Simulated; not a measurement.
# CH4O2Sn: single points with varied inputs

Aim: run CH4O2Sn under a spread of inputs, and see what each costs and gives.

Computed with an electronic-structure code, Gaussian basis. Level: the settings change from run to run.

1 further run of the same task is left out (for a known fault of the program).

### Step 1. The relaxed structure

The structure was relaxed beforehand with PBE0-D4 in a triple-zeta def2 set. Sn takes a core potential in def2 sets; no spin-orbit term is included.

8 atoms, charge 0, spin multiplicity 1.

Atoms are counted from 1 here; the program's logs count them from 0.

Bond lengths: O1–Sn2 2.022 Å, O1–H5 0.960 Å, Sn2–O4 2.454 Å, Sn2–H6 1.792 Å, C3–O4 1.209 Å, C3–H7 1.102 Å, C3–H8 1.101 Å. Angles: Sn2–O1–H5 112.1°, O1–Sn2–O4 84.3°, O1–Sn2–H6 93.8°, O4–Sn2–H6 85.1°, O4–C3–H7 120.5°, O4–C3–H8 119.6°, H7–C3–H8 119.9°, Sn2–O4–C3 117.9°.

### Step 2. revPBE0/def2-SVP

Set apart from the defaults: multiplicity 3, restricted open-shell orbitals.

Contents of in.yaml:

```yaml
crystal:
  periodic: [false, false, false]
  atoms:
    - {symbol: O, position_ang: [-1.596472, 0.280609, -0.459976]}
    - {symbol: Sn, position_ang: [-0.842057, 1.221401, 1.162990]}
    - {symbol: C, position_ang: [0.949684, -1.194674, 0.064438]}
    - {symbol: O, position_ang: [1.078697, -0.268650, 0.830937]}
    - {symbol: H, position_ang: [-1.384292, 0.741278, -1.275073]}
    - {symbol: H, position_ang: [0.097297, 2.398672, 0.191314]}
    - {symbol: H, position_ang: [0.017137, -1.319753, -0.508628]}
    - {symbol: H, position_ang: [1.772207, -1.915884, -0.061602]}
basis:
  gaussian: {orbitals: def2-SVP}
magnetization: {spin_polarized: false, initial_magnetization: 2}
hamiltonian: {xc: {name: revPBE0}}
```

On the command line:

```sh
dft run in.yaml --threads 2 --pin off --events-out ev --progress --plain --max-ram 4352MiB
```

What it wrote:

```text
Functional definition: revPBE0
  name "revPBE0"
  cite "Zhang & Yang, Phys. Rev. Lett. 80, 890 (1998) doi:10.1103/PhysRevLett.80.890"
  cite "Adamo & Barone, J. Chem. Phys. 110, 6158 (1999) doi:10.1063/1.478522"
  cite "Perdew, Burke & Ernzerhof, Phys. Rev. Lett. 77, 3865 (1996) doi:10.1103/PhysRevLett.77.3865"
  parameter a = 0.25
  parameter kappa = 1.245
  parameter beta = 0.06672455060314922
  exchange = (1 - a)*pbe_x(kappa = kappa, mu = beta*pi^2/3) + a*exact_x
  correlation = pbe_c(beta = beta)
951 factors; integrals over basis functions are off by at most 1.2e-3 eV
mean field evaluation 1: about -11006.7937 eV, gradient 6.7e1 eV
mean field evaluation 2: about -11006.9968 eV, gradient 6.7e1 eV
mean field evaluation 4: about -11017.1882 eV, gradient 2.1e1 eV
mean field evaluation 8: about -11018.3879 eV, gradient 4.0e0 eV
mean field evaluation 16: about -11018.4760 eV, gradient 5.7e-1 eV
mean field evaluation 32: about -10890.3835 eV, gradient 1.1e2 eV
mean field evaluation 64: about -11005.9227 eV, gradient 5.0e1 eV
mean field evaluation 96: about -11018.1115 eV, gradient 9.8e-6 eV
mean field -11018.47757305 eV, -404.9215822171 hartree, gradient 2.0e-5 eV, S^2 2.000000; 7 other end points of the search recorded, 0 dependent functions left out
reference -11018.47760875 eV, -404.9215835294 hartree; 25, 23 occupied and 63, 65 virtual orbitals, 951 factors
Total energy: -11018.47760875 eV, -404.9215835294 hartree
```

Wall time 11 s (2 threads of Arm Neoverse V1, shared host).

### Step 3. B2PLYP/def2-TZVPD

Set apart from the defaults: finite nuclei.

in.yaml, as its differences from that of step 2:

```diff
@@ -12,4 +12,4 @@
 basis:
-  gaussian: {orbitals: def2-SVP}
-magnetization: {spin_polarized: false, initial_magnetization: 2}
-hamiltonian: {xc: {name: revPBE0}}
+  gaussian: {orbitals: def2-TZVPD, nuclear_model: gaussian}
+hamiltonian: {xc: {name: B2PLYP}}
+output: {forces: true}
```

Same command.

What it wrote, shortened:

```text
Functional definition: B2PLYP
  name "B2PLYP"
  cite "Grimme, J. Chem. Phys. 124, 034108 (2006) doi:10.1063/1.2148954"
  cite "Becke, Phys. Rev. A 38, 3098 (1988) doi:10.1103/PhysRevA.38.3098"
  cite "Lee, Yang & Parr, Phys. Rev. B 37, 785 (1988) doi:10.1103/PhysRevB.37.785"
[...]
1549 factors; integrals over basis functions are off by at most 9.5e-4 eV
[...]
mean field -11012.00598230 eV, -404.6837556437 hartree, gradient 3.4e-6 eV, S^2 0.000000; 0 other end points of the search recorded, 0 dependent functions left out
7 core orbitals not correlated: weight in the atoms' cores, before any rotation towards them, 1.000 or more for the frozen orbitals, at most 0.000 for the correlated occupied ones
reference -11012.00615612 eV, -404.6837620316 hartree; 17, 17 occupied and 185, 185 virtual orbitals, 1549 factors
second order -31.49696879 eV of doubles, -0.00000000 eV of singles
[...]
Total energy: -11020.51033770 eV, -404.9962849401 hartree
Atom 0 at    -1.596472     0.280609    -0.459976 Å, force    -0.147318    -0.157598     0.010317 eV/Å
Atom 1 at    -0.842057     1.221401     1.162990 Å, force     0.068080     0.186606     0.155477 eV/Å
Atom 2 at     0.949684    -1.194674     0.064438 Å, force    -0.046733    -0.592493    -0.467165 eV/Å
Atom 3 at     1.078697    -0.268650     0.830937 Å, force     0.096601     0.467267     0.415500 eV/Å
Atom 4 at    -1.384292     0.741278    -1.275073 Å, force     0.027285     0.084387    -0.200661 eV/Å
Atom 5 at     0.097297     2.398672     0.191314 Å, force    -0.032216    -0.035419     0.039604 eV/Å
Atom 6 at     0.017137    -1.319753    -0.508628 Å, force     0.121795    -0.012666     0.054275 eV/Å
Atom 7 at     1.772207    -1.915884    -0.061602 Å, force    -0.087492     0.059915    -0.007347 eV/Å
Dipole moment:     0.396670    -0.424440    -0.185471 e Å
```

Run time: 26 s. Hardware: 2 threads of Arm Neoverse V1, shared host; peak memory 0.73 GiB.

Largest force 0.756 eV/Å, dipole 2.93 D.

### Step 4. B97M-V/def2-TZVP

This run has multiplicity 3, a grid of angular degree 47.

in.yaml, as its differences from that of step 3:

```diff
@@ -12,4 +12,5 @@
 basis:
-  gaussian: {orbitals: def2-TZVPD, nuclear_model: gaussian}
-hamiltonian: {xc: {name: B2PLYP}}
+  gaussian: {orbitals: def2-TZVP, final_grid: {core_spheres: 20, valence_spheres: 16, degree: 47}}
+magnetization: {spin_polarized: true, initial_magnetization: 2}
+hamiltonian: {xc: {name: B97M-V}}
 output: {forces: true}
```

Same command.

What it wrote, shortened:

```text
Functional definition: B97M-V
  name "B97M-V"
  cite "Mardirossian & Head-Gordon, J. Chem. Phys. 142, 074111 (2015) doi:10.1063/1.4907719"
  cite "Becke, J. Chem. Phys. 107, 8554 (1997) doi:10.1063/1.475007"
  cite "Vydrov & Van Voorhis, J. Chem. Phys. 133, 244103 (2010) doi:10.1063/1.3521275"
  # Of w^i u^j: cxij and so on, Table III.
[...]
  gx(w, u) = cx00 + cx01*u + cx02*u^2 + (cx10 + cx11*u)*w
  gss(w, u) = css00 + css02*u^2 + css10*w + (css32*w^3 + css42*w^4)*u^2
  gos(w, u) = cos00 + cos01*u + cos03*u^3 + cos10*w + cos32*w^3*u^2
[...]
      + integral(e_c_pw_mod_opposite_spin*gos(b97_w_opposite, b97_u_opposite)) + vv10(b, c)
1046 factors; their error is unknown
[...]
mean field -11025.24719765 eV, -405.1703613326 hartree, gradient 2.1e-5 eV, S^2 2.006208; 6 other end points of the search recorded, 0 dependent functions left out
[...]
reference -11025.24727103 eV, -405.1703640293 hartree; 25, 23 occupied and 142, 144 virtual orbitals, 1046 factors
Total energy: -11025.24727103 eV, -405.1703640293 hartree
Atom 0 at    -1.596472     0.280609    -0.459976 Å, force    -0.087557    -0.401243     0.579061 eV/Å
Atom 1 at    -0.842057     1.221401     1.162990 Å, force    -0.001290     0.075110    -1.132110 eV/Å
Atom 2 at     0.949684    -1.194674     0.064438 Å, force    -0.233675    -2.061776    -1.900653 eV/Å
Atom 3 at     1.078697    -0.268650     0.830937 Å, force     0.161049     2.208232     1.486850 eV/Å
Atom 4 at    -1.384292     0.741278    -1.275073 Å, force    -0.087996     0.249928     0.152167 eV/Å
Atom 5 at     0.097297     2.398672     0.191314 Å, force     0.124171     0.131353     0.587089 eV/Å
Atom 6 at     0.017137    -1.319753    -0.508628 Å, force     0.442886    -0.088603    -0.005858 eV/Å
Atom 7 at     1.772207    -1.915884    -0.061602 Å, force    -0.317589    -0.113001     0.233454 eV/Å
Dipole moment:     0.104525     0.004517    -0.003374 e Å
```

It took 52 s on 2 threads of Arm Neoverse V1, shared host; peak memory 0.5 GiB.

Largest force 2.814 eV/Å, dipole 0.50 D, ⟨S²⟩ 2.006.

### Step 5. HSE06/def2-mTZVPP

This run has atoms shaken by 0.08 Å, D4 dispersion, high accuracy.

Contents of in.yaml:

```yaml
crystal:
  periodic: [false, false, false]
  atoms:
    - {symbol: O, position_ang: [-1.565596, 0.272141, -0.485160]}
    - {symbol: Sn, position_ang: [-0.724176, 1.256915, 1.089976]}
    - {symbol: C, position_ang: [0.923377, -1.227736, 0.100579]}
    - {symbol: O, position_ang: [0.970870, -0.367177, 0.807132]}
    - {symbol: H, position_ang: [-1.387346, 0.667508, -1.138553]}
    - {symbol: H, position_ang: [-0.063775, 2.386500, 0.188839]}
    - {symbol: H, position_ang: [0.075384, -1.264821, -0.507719]}
    - {symbol: H, position_ang: [1.915594, -1.973052, -0.058963]}
basis:
  gaussian: {orbitals: def2-mTZVPP}
hamiltonian: {xc: {name: HSE06}, dispersion: d4}
accuracy: high
```

The command is unchanged.

What it wrote, shortened:

```text
Functional definition: HSE06
  name "HSE06"
  cite "Heyd, Scuseria & Ernzerhof, J. Chem. Phys. 118, 8207 (2003) doi:10.1063/1.1564060"
  cite "Krukau, Vydrov, Izmaylov & Scuseria, J. Chem. Phys. 125, 224106 (2006) doi:10.1063/1.2404663"
  cite "Heyd & Scuseria, J. Chem. Phys. 120, 7274 (2004) doi:10.1063/1.1668634"
  cite "Ernzerhof & Perdew, J. Chem. Phys. 109, 3313 (1998) doi:10.1063/1.476928"
  cite "Perdew, Burke & Ernzerhof, Phys. Rev. Lett. 77, 3865 (1996) doi:10.1103/PhysRevLett.77.3865"
  parent pbe
[...]
  # The whole range is PBE's own exchange, as in plane waves. The composition of these papers is wPBEh.
[...]
2626 factors; integrals over basis functions are off by at most 4.4e-9 eV
115 factors; integrals over basis functions are off by at most 1.9e-9 eV
[...]
mean field -11020.86989894 eV, -405.0094985720 hartree, gradient 4.9e-8 eV, S^2 0.000000; 0 other end points of the search recorded, 0 dependent functions left out
reference -11020.86990313 eV, -405.0094987262 hartree; 24, 24 occupied and 99, 99 virtual orbitals, 2626 factors
Total energy: -11020.99565230 eV, -405.0141199228 hartree
```

It took 7.5 s on 2 threads of Arm Neoverse V1, shared host; peak memory 0.56 GiB.

### Step 6. B2GP-PLYP/def2-SVP

Set apart from the defaults: multiplicity 3, atoms shaken by 0.08 Å, relativity set to scalar.

Contents of in.yaml:

```yaml
crystal:
  periodic: [false, false, false]
  atoms:
    - {symbol: O, position_ang: [-1.570535, 0.170963, -0.268315]}
    - {symbol: Sn, position_ang: [-0.773489, 1.274220, 1.247773]}
    - {symbol: C, position_ang: [0.874713, -1.213731, 0.145826]}
    - {symbol: O, position_ang: [0.959117, -0.249241, 0.751251]}
    - {symbol: H, position_ang: [-1.425565, 0.711624, -1.303850]}
    - {symbol: H, position_ang: [0.074989, 2.512442, 0.113715]}
    - {symbol: H, position_ang: [0.019293, -1.480520, -0.633106]}
    - {symbol: H, position_ang: [1.669519, -1.884419, -0.088896]}
basis:
  gaussian: {orbitals: def2-SVP}
magnetization: {spin_polarized: true, initial_magnetization: 2}
hamiltonian: {xc: {name: B2GP-PLYP}, pseudopotentials: {relativity: scalar}}
output: {forces: true}
```

The command is unchanged.

What it wrote, shortened:

```text
Functional definition: B2GP-PLYP
  name "B2GP-PLYP"
  cite "Karton, Tarnopolsky, Lamère, Schatz & Martin, J. Phys. Chem. A 112, 12868 (2008) doi:10.1021/jp801805p"
  cite "Becke, Phys. Rev. A 38, 3098 (1988) doi:10.1103/PhysRevA.38.3098"
  cite "Lee, Yang & Parr, Phys. Rev. B 37, 785 (1988) doi:10.1103/PhysRevB.37.785"
[...]
952 factors; integrals over basis functions are off by at most 1.2e-3 eV
[...]
mean field -10998.95504836 eV, -404.2041426677 hartree, gradient 1.9e-6 eV, S^2 2.018111; 4 other end points of the search recorded, 0 dependent functions left out
7 core orbitals not correlated: weight in the atoms' cores, before any rotation towards them, 1.000 or more for the frozen orbitals, at most 0.000 for the correlated occupied ones
reference -10998.95516155 eV, -404.2041468273 hartree; 18, 16 occupied and 63, 65 virtual orbitals, 952 factors
second order -19.06522076 eV of doubles, -0.00000000 eV of singles
[...]
Total energy: -11005.81864102 eV, -404.4563750457 hartree
Relativity: scalar
Atom 0 at    -1.570535     0.170963    -0.268315 Å, force     0.452400     1.682687    -4.731544 eV/Å
Atom 1 at    -0.773489     1.274220     1.247773 Å, force    -1.052338     2.369984    -1.035627 eV/Å
Atom 2 at     0.874713    -1.213731     0.145826 Å, force    -2.375047    -5.542493    -7.203021 eV/Å
Atom 3 at     0.959117    -0.249241     0.751251 Å, force     1.488632     4.635496     3.790136 eV/Å
Atom 4 at    -1.425565     0.711624    -1.303850 Å, force    -0.734119    -2.238642     5.159441 eV/Å
Atom 5 at     0.074989     2.512442     0.113715 Å, force    -0.102813    -0.511788     1.153508 eV/Å
Atom 6 at     0.019293    -1.480520    -0.633106 Å, force     0.545529     0.791080     2.002862 eV/Å
Atom 7 at     1.669519    -1.884419    -0.088896 Å, force     1.777756    -1.186323     0.864244 eV/Å
Dipole moment:     0.499331    -0.403435    -0.168150 e Å
```

It took 15 s on 2 threads of Arm Neoverse V1, shared host.

Largest force 9.394 eV/Å, dipole 3.19 D, ⟨S²⟩ 2.018.

### Step 7. SPW92/def2-mTZVP

This run has multiplicity 3, high accuracy.

Contents of in.yaml:

```yaml
crystal:
  periodic: [false, false, false]
  atoms:
    - {symbol: O, position_ang: [-1.596472, 0.280609, -0.459976]}
    - {symbol: Sn, position_ang: [-0.842057, 1.221401, 1.162990]}
    - {symbol: C, position_ang: [0.949684, -1.194674, 0.064438]}
    - {symbol: O, position_ang: [1.078697, -0.268650, 0.830937]}
    - {symbol: H, position_ang: [-1.384292, 0.741278, -1.275073]}
    - {symbol: H, position_ang: [0.097297, 2.398672, 0.191314]}
    - {symbol: H, position_ang: [0.017137, -1.319753, -0.508628]}
    - {symbol: H, position_ang: [1.772207, -1.915884, -0.061602]}
basis:
  gaussian: {orbitals: def2-mTZVP}
magnetization: {spin_polarized: true, initial_magnetization: 2}
hamiltonian: {xc: {name: SPW92}}
accuracy: high
output: {forces: true}
```

Launched as before.

What it wrote, shortened:

```text
Functional definition: SPW92
  name "SPW92"
  cite "Dirac, Proc. Camb. Phil. Soc. 26, 376 (1930) doi:10.1017/S0305004100016108"
  cite "Slater, Phys. Rev. 81, 385 (1951) doi:10.1103/PhysRev.81.385"
  cite "Perdew & Wang, Phys. Rev. B 45, 13244 (1992) doi:10.1103/PhysRevB.45.13244"
[...]
2403 factors; integrals over basis functions are off by at most 3.7e-9 eV
[...]
mean field -10977.40723277 eV, -403.4122750503 hartree, gradient 2.5e-8 eV, S^2 2.002812; 6 other end points of the search recorded, 0 dependent functions left out
[...]
reference -10977.40723678 eV, -403.4122751977 hartree; 25, 23 occupied and 90, 92 virtual orbitals, 2403 factors
Total energy: -10977.40723678 eV, -403.4122751977 hartree
Atom 0 at    -1.596472     0.280609    -0.459976 Å, force    -0.177582    -0.776960     1.184504 eV/Å
Atom 1 at    -0.842057     1.221401     1.162990 Å, force     0.244738    -0.170185    -0.892881 eV/Å
Atom 2 at     0.949684    -1.194674     0.064438 Å, force    -0.376141    -2.569698    -2.287051 eV/Å
Atom 3 at     1.078697    -0.268650     0.830937 Å, force     0.191929     3.167166     2.327943 eV/Å
Atom 4 at    -1.384292     0.741278    -1.275073 Å, force     0.069634     0.622198    -0.666749 eV/Å
Atom 5 at     0.097297     2.398672     0.191314 Å, force     0.065657     0.185160     0.435419 eV/Å
Atom 6 at     0.017137    -1.319753    -0.508628 Å, force    -0.121188    -0.064601    -0.281816 eV/Å
Atom 7 at     1.772207    -1.915884    -0.061602 Å, force     0.102953    -0.393080     0.180631 eV/Å
Dipole moment:     0.075745     0.089488    -0.036570 e Å
```

It took 13 s on 2 threads of Arm Neoverse V1, shared host.

Largest force 3.935 eV/Å, dipole 0.59 D, ⟨S²⟩ 2.003.

### Step 8. r2SCAN50/ANO-RCC-VTZP

Options: atoms shaken by 0.03 Å, high accuracy.

Contents of in.yaml:

```yaml
crystal:
  periodic: [false, false, false]
  atoms:
    - {symbol: O, position_ang: [-1.646968, 0.266525, -0.470385]}
    - {symbol: Sn, position_ang: [-0.872524, 1.227547, 1.188622]}
    - {symbol: C, position_ang: [0.941487, -1.150823, 0.073252]}
    - {symbol: O, position_ang: [1.128029, -0.285534, 0.857986]}
    - {symbol: H, position_ang: [-1.426072, 0.769762, -1.260522]}
    - {symbol: H, position_ang: [0.083356, 2.407343, 0.222052]}
    - {symbol: H, position_ang: [0.004646, -1.296191, -0.502662]}
    - {symbol: H, position_ang: [1.800028, -1.884502, -0.048905]}
basis:
  gaussian: {orbitals: ANO-RCC-VTZP}
hamiltonian: {xc: {name: r2SCAN50}}
accuracy: high
output: {forces: true}
```

The command is unchanged.

What it wrote, shortened:

```text
Functional definition: r2SCAN50
  name "r2SCAN50"
  cite "Bursch, Neugebauer, Ehlert & Grimme, J. Chem. Phys. 156, 134105 (2022) doi:10.1063/5.0086040"
  cite "Furness, Kaplan, Ning, Perdew & Sun, J. Phys. Chem. Lett. 11, 8208 (2020) doi:10.1021/acs.jpclett.0c02405"
  cite "Furness, Kaplan, Ning, Perdew & Sun, J. Phys. Chem. Lett. 11, 9248 (2020) doi:10.1021/acs.jpclett.0c03077"
  parent r2scan
[...]
4101 factors; integrals over basis functions are off by at most 4.9e-9 eV
[...]
mean field -173267.21824883 eV, -6367.4528259056 hartree, gradient 3.8e-8 eV, S^2 0.000000; 0 other end points of the search recorded, 0 dependent functions left out
[...]
reference -173267.21825050 eV, -6367.4528259673 hartree; 38, 38 occupied and 176, 176 virtual orbitals, 4101 factors
Total energy: -173267.21825050 eV, -6367.4528259673 hartree
Relativity: scalar
Atom 0 at    -1.646968     0.266525    -0.470385 Å, force     0.761109     1.026386     0.218922 eV/Å
Atom 1 at    -0.872524     1.227547     1.188622 Å, force    -0.045033    -0.375370    -0.897025 eV/Å
Atom 2 at     0.941487    -1.150823     0.073252 Å, force     1.256670    -2.085479    -0.702327 eV/Å
Atom 3 at     1.128029    -0.285534     0.857986 Å, force    -0.833606     1.221746     0.479791 eV/Å
Atom 4 at    -1.426072     0.769762    -1.260522 Å, force    -0.226583    -0.491080     0.604927 eV/Å
Atom 5 at     0.083356     2.407343     0.222052 Å, force    -0.220036    -0.241315     0.129270 eV/Å
Atom 6 at     0.004646    -1.296191    -0.502662 Å, force     0.461248     0.346194     0.402807 eV/Å
Atom 7 at     1.800028    -1.884502    -0.048905 Å, force    -1.153768     0.598919    -0.236366 eV/Å
Dipole moment:     0.391265    -0.328968    -0.174373 e Å
```

It took 6.4 min on 2 threads of Arm Neoverse V1, shared host; peak memory 1.8 GiB.

Largest force 2.534 eV/Å, dipole 2.59 D.

### Step 9. All runs side by side

```csv
level,charge,multiplicity,geometry,functions,energy (eV),time
revPBE0/def2-SVP,0,3,relaxed,88,-11018.478,11 s
B2PLYP/def2-TZVPD,0,1,relaxed,209,-11020.510,26 s
B97M-V/def2-TZVP,0,3,relaxed,167,-11025.247,52 s
HSE06/def2-mTZVPP,0,1,shaken,123,-11020.996,7.5 s
B2GP-PLYP/def2-SVP,0,3,shaken,88,-11005.819,15 s
SPW92/def2-mTZVP,0,3,relaxed,115,-10977.407,13 s
r2SCAN50/ANO-RCC-VTZP,0,1,shaken,214,-173267.218,6.4 min
```

### Step 10. Results

| quantity | value |
| --- | --- |
| runs | 7 |
| quickest | HSE06/def2-mTZVPP, 7.5 s |
| slowest | r2SCAN50/ANO-RCC-VTZP, 6.4 min |

The runs differ in state or geometry as well as level, so their energies can't be set against each other. r2SCAN50/ANO-RCC-VTZP took 51 times as long as HSE06/def2-mTZVPP. The jobs differ in tasks and options as well as level. At the PBE0-D4/def2-TZVP geometry and in the same state, runs without warnings or point charges leave forces up to 0.76 eV/Å (B2PLYP/def2-TZVPD), against 2.5 eV/Å where the atoms were moved.
